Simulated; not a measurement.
# Ti2Sn: structure types compared, part 4 of 4

Which of 2 starting structures gives the lowest energy for Ti2Sn? Each is relaxed alike.

DFT PBE, scalar-relativistic, plane waves, PAW.

## 9. Full relaxation (candidate B)

input.yaml reads:

```yaml
crystal:
  lattice:
    - [0.0, 3.2094620975, 3.2094620975]
    - [3.2094620975, 0.0, 3.2094620975]
    - [3.2094620975, 3.2094620975, 0.0]
  atoms:
    - { symbol: Ti, position: [0.75, 0.75, 0.75] }
    - { symbol: Ti, position: [0.25, 0.25, 0.25] }
    - { symbol: Sn, position: [0.0, 0.0, 0.0] }
basis:
  ecutwfc: 420
kpoints:
  mp_grid: { grid: [12, 12, 12] }
hamiltonian:
  xc: pbe
scf:
  occupations: { method: gaussian, width: 0.1 }
output:
  forces: true
  stress: true
  eigenvalues: true
relax:
  adjacent_minimum: "off"
  f_tol: 0.01
  max_steps: 80
  cell: { stress_tol: 0.05 }
```

Started as:

```bash
> dft run input.yaml --threads 1 --pin off --max-ram 2560MiB --backend cpu --events-out ev --progress --plain --runs-dir out
```

The program printed (excerpt; [...] marks lines left out):

```text
Warning: RAYON_NUM_THREADS=1 ignored (pool sized by the plan → 1); use --threads N
[...]
Pseudopotentials: kind: paw
Pseudopotential: Ti, paw, valence charge 12, recommended cutoff 420 eV (normal), Ti.paw
Pseudopotential: Sn, paw, valence charge 14, recommended cutoff 420 eV (normal), Sn.paw
Functional definition: PBE
[...]
Crystal: 3 atoms, lattice volume = 66.119 Å³
[...]
[... band rows left out ...]
[...]
--- Relaxed structure (1 steps of the walk, 1 accepted, 1 SCFs on fresh bases) ---
  F+E_penalty+E_count = -11023.16169996 eV   max|allowed force component| = 2.409e-18 eV/Å   (the final SCF, on the basis selected at the relaxed cell)
  cell:  # Å, volume = 66.1191 Å³
    - [0.0, 3.2094620975, 3.2094620975]
    - [3.2094620975, 0.0, 3.2094620975]
    - [3.2094620975, 3.2094620975, 0.0]
  atoms:
    - { symbol: Ti, position: [0.75, 0.75, 0.75] }
    - { symbol: Ti, position: [0.25, 0.25, 0.25] }
    - { symbol: Sn, position: [0.0, 0.0, 0.0] }
```

Wall time 7.2 s (1 thread of Intel Xeon 6975P-C (Granite Rapids), shared host); peak memory 0.44 GiB.

Relaxation path:

```csv
step,energy from step 1 (eV/cell),largest force component (eV/Å),pressure (GPa),volume (Å³)
1,0.0000,0.0000,0.00,66.12
2,0.0000,0.0000,0.00,66.12
```

Step 1 is the start. Step 2 repeats the geometry before it on a plane-wave basis chosen anew for that cell, so its energy need not be comparable with the rows above.

Lengths and angles in the start's conventional setting:

|  | before | after | change |
| --- | --- | --- | --- |
| a (Å) | 6.419 | 6.419 | 0.0 % |
| b (Å) | 6.419 | 6.419 | 0.0 % |
| c (Å) | 6.419 | 6.419 | 0.0 % |
| volume (Å³/atom) | 22.04 | 22.04 | 0.0 % |
| shortest distance (Å) | 2.779 | 2.779 | 0.0 % |
| space group (0.01 Å) | Fm-3m | Fm-3m | same |

Forces and stress were held to the start's 48 operations: a distortion of lower symmetry was not tested.

## 10. A run with other settings

Changes to input.yaml since step 9:

```diff
@@ -15,12 +15,9 @@
   xc: pbe
+  hubbard: { sites: [{ species: Ti, l: d, u_eff: 20.0 }] }
 scf:
   occupations: { method: gaussian, width: 0.1 }
+  max_iter: 50
 output:
   forces: true
+  eigenvalues: true
   stress: true
-  eigenvalues: true
-relax:
-  adjacent_minimum: "off"
-  f_tol: 0.01
-  max_steps: 80
-  cell: { stress_tol: 0.05 }
```

Started as:

```bash
> dft run input.yaml --threads 1 --pin off --max-ram 2560MiB --backend cpu --events-out ev --progress --plain --runs-dir out
```

The program printed (excerpt; [...] marks lines left out):

```text
Warning: RAYON_NUM_THREADS=1 ignored (pool sized by the plan → 1); use --threads N
Ti: projections on atomic orbitals take those of the free atom [Ne] 3s2 3p6 3d2 4s2, of charge +0.00 (hamiltonian.pseudopotentials.projection_atoms); the dataset's partial waves leave at most 4.1e-7 of an orbital's norm unspanned inside its sphere
[...]
--- Forces (eV/Å), atoms counted from 1 ---
  atom   1  Ti     0.00000000    -0.00000000    -0.00000000
  atom   2  Ti    -0.00000000     0.00000000     0.00000000
  atom   3  Sn    -0.00000000     0.00000000    -0.00000000
[...]
--- Stress (GPa, compression-positive) ---
       23.715715      -0.000000       0.000000
        0.000000      23.715715      -0.000000
       -0.000000      -0.000000      23.715715
  P = ⅓ Tr σ = 23.7157 GPa (237.157 kbar)
--- Band table (eV; the first three rows and the last of 72) ---
[... band rows left out ...]
[...]
Occupation matrices written to <dir>
```

Wall time 10 s (1 thread of Intel Xeon 6975P-C (Granite Rapids), shared host); peak memory 0.51 GiB.

## 11. Checking the result

The run converged and reported no error, with warnings (filled band counts differ across k points). It gives a pressure of 24 GPa, far from the sound run.

The suspect setting: hamiltonian.hubbard.sites is [{species: Ti, l: d, u_eff: 20.0}]. A U of this value distorts the shell's occupations and the levels near the Fermi energy.

The way back: delete hamiltonian.hubbard.sites.

```tsv
run	ending	energy change	pressure (GPa)	gap (eV)	force (eV/Å)	cycles	time
step 9	converged	0	0.0	0.00	0.00	-	7.2 s
altered	converged	+8.07 eV/atom (U changed: no physical gain or loss)	23.7	0.00	0.00	16	10 s
```

Changing the Hubbard U moves the energy by +8.07 eV/atom, and the pressure goes from 0.0 to 23.7 GPa. The U term adds an energy of its own, so the shift says nothing about which run is better.

## 12. Ranking

This closing draws on all 4 parts. Changes of volume or cell count from the first structure of part 1.

Formation energies count from the elements, computed with the same settings in runs not shown here.

| candidate | start | space group at the end | atoms | volume (Å³/atom) | energy above the lowest (meV/atom) | gap on the mesh (eV) | formation energy (eV/atom) |
| --- | --- | --- | --- | --- | --- | --- | --- |
| A | structure reported for this formula (P6_3/mmc, No. 194) | P6_3/mmc | 6 | 18.41 | 0.0 | 0.00 | -0.331 |
| B | CaCl2 type (Pnnm, No. 58) | Fm-3m | 3 | 22.04 | 463.3 | 0.00 | +0.132 |

A (P6_3/mmc) is lowest, 463 meV/atom under B. The ranking holds among these candidates alone. Candidate B ended in another space group than at the start: Pnnm to Fm-3m. With -0.33 eV/atom the lowest lies under the elements, which doesn't yet make it stable against other compounds of them.
